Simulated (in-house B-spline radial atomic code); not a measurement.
# As²⁵⁺: excited configurations

Aim: the energies of several excited configurations of As²⁵⁺ above a reference configuration, each from its own self-consistent run.

Program: in-house B-spline radial atomic code version 1. Level of theory: Dirac-Hartree-Fock, average of configuration, Fermi nucleus, basis-set limit. These are calculated values, not measurements, unless marked.

## 1. What is computed

* element: arsenic (Z = 33)
* charge: +25
* electrons: 8
* configuration: [He] 2s2 2p4
* Hamiltonian: Dirac-Coulomb
* nucleus: Fermi, rms radius 4.097 fm

Outer shells as boxes (Hund's rule):

[He] 2s2 2p4
```
[He] core
2s [↑↓]
2p [↑↓][↑ ][↑ ]
```

The boxes draw the filling by Hund's rule, which heavy ions in jj coupling don't follow; these runs average over all states of the configuration.

The run's settings:

```ini
Z = 33
electrons = 8.0
configuration = [He] 2s2 2p4
hamiltonian = dirac
method = hf
spin_polarised = False
nucleus = fermi
rms_radius = 4.0968
mass_number = 75
atomic_mass = 74.921594562
speed_of_light = 137.035999084
```

The reference is known from an earlier run: -1749.242107 hartree in all. Up to eight levels, counted from the top:

| orbital | occupation | energy (eV) | <r> (bohr) |
| --- | --- | --- | --- |
| 1s1/2 | 2 | -13355.8 | 0.04535 |
| 2s1/2 | 2 | -2791.50 | 0.1942 |
| 2p1/2 | 1.33333 | -2666.89 | 0.1660 |
| 2p3/2 | 2.66667 | -2626.53 | 0.1692 |

## 2. Configuration [He] 2s1 2p4 5f1

Settings: those of step 1 with these lines changed.

```diff
@@ -2,3 +2,3 @@
 electrons = 8.0
-configuration = [He] 2s2 2p4
+configuration = [He] 2s1 2p4 5f1
 hamiltonian = dirac
```

Main fields of the result record, rounded:

```text
{
  "status": "converged",
  "iterations": 7,
  "energy [hartree]": {"total": -1660.2689235, "kinetic": 1703.66826046, "nuclear": -3511.72091104, "coulomb": 180.707371765, "exact_exchange": -32.9236446865},
  "breit [hartree]": {"gaunt": 0.822594, "retardation": -0.06213915, "frequency_dependence": -0.003065415},
  "qed [hartree]": {"self_energy": 0.7336397, "uehling": -0.07207779, "wichmann_kroll": 0.0006927984},
  "recoil [hartree]": 0.01007001,
  "total_with_corrections [hartree]": -1658.83920939,
  "orbitals [hartree, bohr; first row names the columns]": [
    ["name", "occ", "eps", "<r>"],
    ["1s1/2", 2.0, -495.68287, 0.045345],
    ["2s1/2", 1.0, -106.11909, 0.19236],
    ["2p1/2", 1.3333, -101.37504, 0.1642],
    ["2p3/2", 2.6667, -99.853934, 0.16738],
    ["5f5/2", 0.42857, -13.561216, 1.206],
    ["5f7/2", 0.57143, -13.552958, 1.2069]
  ],
  "sum_r [bohr^k]": {"-1": 106.4162, "1": 2.15485, "2": 1.83457},
  "energy_minus_base [hartree]": 88.973184,
  "energy_minus_base_with_corrections [hartree]": 88.8839399
}
```

Run time: 0.44 s. Hardware: 1 thread, shared host.

energy_minus_base is the energy less that of the reference run.

## 3. Run with [He] 2s1 2p4 5d1

Settings: those of step 2 with these lines changed.

```diff
@@ -2,3 +2,3 @@
 electrons = 8.0
-configuration = [He] 2s1 2p4 5f1
+configuration = [He] 2s1 2p4 5d1
 hamiltonian = dirac
```

Results of the run:

```text
{
  "status": "converged",
  "iterations": 7,
  "energy [hartree]": {"total": -1660.45048366, "kinetic": 1703.87191633, "nuclear": -3512.03014319, "coulomb": 180.681712249, "exact_exchange": -32.9739690458},
  "breit [hartree]": {"gaunt": 0.8236201, "retardation": -0.06240533, "frequency_dependence": -0.003063442},
  "qed [hartree]": {"self_energy": 0.7336261, "uehling": -0.07207541, "wichmann_kroll": 0.0006927756},
  "recoil [hartree]": 0.01005457,
  "total_with_corrections [hartree]": -1659.02003425,
  "orbitals [hartree, bohr; first row names the columns]": [
    ["name", "occ", "eps", "<r>"],
    ["1s1/2", 2.0, -495.67239, 0.045345],
    ["2s1/2", 1.0, -106.1443, 0.19241],
    ["2p1/2", 1.3333, -101.39234, 0.16425],
    ["2p3/2", 2.6667, -99.87216, 0.16743],
    ["5d3/2", 0.4, -13.749996, 1.3021],
    ["5d5/2", 0.6, -13.730217, 1.3042]
  ],
  "sum_r [bohr^k]": {"-1": 106.4256, "1": 2.251936, "2": 2.111305},
  "energy_minus_base [hartree]": 88.7916238,
  "energy_minus_base_with_corrections [hartree]": 88.703115
}
```

Run time: 0.44 s. Hardware: 1 thread, shared host.

## 4. [He] 2s1 2p4 3p1

Settings: those of step 3 with these lines changed.

```diff
@@ -2,3 +2,3 @@
 electrons = 8.0
-configuration = [He] 2s1 2p4 5d1
+configuration = [He] 2s1 2p4 3p1
 hamiltonian = dirac
```

Results of the run:

```text
{
  "status": "converged",
  "iterations": 7,
  "energy [hartree]": {"total": -1687.17967332, "kinetic": 1731.0718107, "nuclear": -3577.44410031, "coulomb": 192.476806536, "exact_exchange": -33.2841902527},
  "breit [hartree]": {"gaunt": 0.841779, "retardation": -0.06593833, "frequency_dependence": -0.003231898},
  "qed [hartree]": {"self_energy": 0.7337022, "uehling": -0.07204508, "wichmann_kroll": 0.0006925035},
  "recoil [hartree]": 0.01013129,
  "total_with_corrections [hartree]": -1685.73458368,
  "orbitals [hartree, bohr; first row names the columns]": [
    ["name", "occ", "eps", "<r>"],
    ["1s1/2", 2.0, -493.77449, 0.045356],
    ["2s1/2", 1.0, -104.63866, 0.19279],
    ["2p1/2", 1.3333, -99.841351, 0.16443],
    ["2p3/2", 2.6667, -98.328272, 0.16763],
    ["3p1/2", 0.33333, -40.723565, 0.44308],
    ["3p3/2", 0.66667, -40.341546, 0.44776]
  ],
  "sum_r [bohr^k]": {"-1": 108.4078, "1": 1.395955, "2": 0.41244},
  "energy_minus_base [hartree]": 62.0624341,
  "energy_minus_base_with_corrections [hartree]": 61.9885656
}
```

Run time: 0.29 s. Hardware: 1 thread, shared host.

## 5. [He] 2s2 2p3 6g1

Settings: those of step 4 with these lines changed.

```diff
@@ -2,3 +2,3 @@
 electrons = 8.0
-configuration = [He] 2s1 2p4 3p1
+configuration = [He] 2s2 2p3 6g1
 hamiltonian = dirac
```

Results of the run:

```text
{
  "status": "converged",
  "iterations": 7,
  "energy [hartree]": {"total": -1661.6981998, "kinetic": 1707.57658294, "nuclear": -3511.15562955, "coulomb": 176.767314971, "exact_exchange": -34.8864681648},
  "breit [hartree]": {"gaunt": 0.800483, "retardation": -0.05321713, "frequency_dependence": -0.002146399},
  "qed [hartree]": {"self_energy": 0.7739983, "uehling": -0.07590118, "wichmann_kroll": 0.0007293253},
  "recoil [hartree]": 0.0105921,
  "total_with_corrections [hartree]": -1660.24366177,
  "orbitals [hartree, bohr; first row names the columns]": [
    ["name", "occ", "eps", "<r>"],
    ["1s1/2", 2.0, -496.86686, 0.045296],
    ["2s1/2", 2.0, -106.24766, 0.19227],
    ["2p1/2", 1.0, -102.41245, 0.16372],
    ["2p3/2", 2.0, -100.89032, 0.16688],
    ["6g7/2", 0.44444, -9.3967782, 1.6901],
    ["6g9/2", 0.55556, -9.3939544, 1.6908]
  ],
  "sum_r [bohr^k]": {"-1": 106.3991, "1": 2.663084, "2": 3.407558},
  "energy_minus_base [hartree]": 87.5439077,
  "energy_minus_base_with_corrections [hartree]": 87.4794875
}
```

Run time: 0.55 s. Hardware: 1 thread, shared host.

Radial density 4πr²n(r) and radial functions P(r) = rR(r):

| r (bohr) | 4πr²n | 2p3/2 | 6g9/2 |
| --- | --- | --- | --- |
| 0.00352 | 3.515 | 0.0133 | 0.0000 |
| 0.00520 | 6.709 | 0.0281 | 0.0000 |
| 0.00769 | 12.16 | 0.0587 | 0.0000 |
| 0.0114 | 20.44 | 0.1207 | 0.0000 |
| 0.0168 | 30.40 | 0.2387 | 0.0000 |
| 0.0249 | 38.35 | 0.4577 | 0.0000 |
| 0.0367 | 38.13 | 0.8193 | 0.0000 |
| 0.0543 | 29.04 | 1.3521 | 0.0001 |
| 0.0803 | 22.49 | 1.9647 | 0.0005 |
| 0.119 | 26.83 | 2.3765 | 0.0029 |
| 0.175 | 26.17 | 2.2039 | 0.0146 |
| 0.259 | 11.40 | 1.3860 | 0.0651 |
| 0.383 | 1.533 | 0.4929 | 0.2299 |
| 0.567 | 0.3456 | 0.0749 | 0.5585 |
| 0.838 | 0.4260 | 0.0033 | 0.6526 |
| 1.24 | 0.05067 | 0.0000 | -0.2243 |
| 1.83 | 0.8906 | 0.0000 | -0.9437 |
| 2.71 | 0.1157 | 0.0000 | -0.3404 |
| 4.00 | 0.0002637 | 0.0000 | -0.0163 |
| 5.92 | 1.549e-09 | 0.0000 | 0.0000 |

On the record's full grid the radial density has clear maxima near r = 0.030, 0.14, 0.69, 1.8 bohr.

## 6. Run with [He] 2s1 2p4 3d1

Settings: those of step 5 with these lines changed.

```diff
@@ -2,3 +2,3 @@
 electrons = 8.0
-configuration = [He] 2s2 2p3 6g1
+configuration = [He] 2s1 2p4 3d1
 hamiltonian = dirac
```

Results of the run:

```text
{
  "status": "converged",
  "iterations": 7,
  "energy [hartree]": {"total": -1685.22742823, "kinetic": 1728.71435345, "nuclear": -3574.35773422, "coulomb": 193.699822993, "exact_exchange": -33.2838704428},
  "breit [hartree]": {"gaunt": 0.8287788, "retardation": -0.06366843, "frequency_dependence": -0.003057379},
  "qed [hartree]": {"self_energy": 0.733496, "uehling": -0.07206121, "wichmann_kroll": 0.0006926387},
  "recoil [hartree]": 0.0101076,
  "total_with_corrections [hartree]": -1683.79314028,
  "orbitals [hartree, bohr; first row names the columns]": [
    ["name", "occ", "eps", "<r>"],
    ["1s1/2", 2.0, -493.77378, 0.045345],
    ["2s1/2", 1.0, -104.38758, 0.19279],
    ["2p1/2", 1.3333, -99.599562, 0.16462],
    ["2p3/2", 2.6667, -98.084394, 0.16783],
    ["3d3/2", 0.4, -38.571781, 0.38785],
    ["3d5/2", 0.6, -38.483035, 0.38926]
  ],
  "sum_r [bohr^k]": {"-1": 108.3143, "1": 1.339232, "2": 0.3574754},
  "energy_minus_base [hartree]": 64.0146792,
  "energy_minus_base_with_corrections [hartree]": 63.930009
}
```

Wall time 0.39 s (1 thread, shared host).

## 7. Energies above the reference

| net move | configuration | energy above the reference (eV) | with Breit, QED, recoil (eV) | largest <r> (bohr) |
| --- | --- | --- | --- | --- |
| 2s → 3p | [He] 2s1 2p4 3p1 | 1688.80 | 1686.79 | 0.448 |
| 2s → 3d | [He] 2s1 2p4 3d1 | 1741.93 | 1739.62 | 0.389 |
| 2p → 6g | [He] 2s2 2p3 6g1 | 2382.19 | 2380.44 | 1.69 |
| 2s → 5d | [He] 2s1 2p4 5d1 | 2416.14 | 2413.73 | 1.30 |
| 2s → 5f | [He] 2s1 2p4 5f1 | 2421.08 | 2418.66 | 1.21 |

Quantum defects of the promoted electron, δ = n − ζ/√(−2ε) with ζ = 26 and ε its orbital energy in hartree:

| promotion | δ |
| --- | --- |
| 2s → 3p | 0.110 |
| 2s → 3d | 0.038 |
| 2p → 6g | 0.002 |
| 2s → 5d | 0.040 |
| 2s → 5f | 0.007 |

The lowest of them is 2s → 3p at 1688.80 eV and the highest 2s → 5f at 2421.08 eV. Two partly filled shells share a symmetry and can mix in the average, which may lower the energy, for: 2s → 3p. These are averages over configurations, without correlation, not spectroscopic levels.
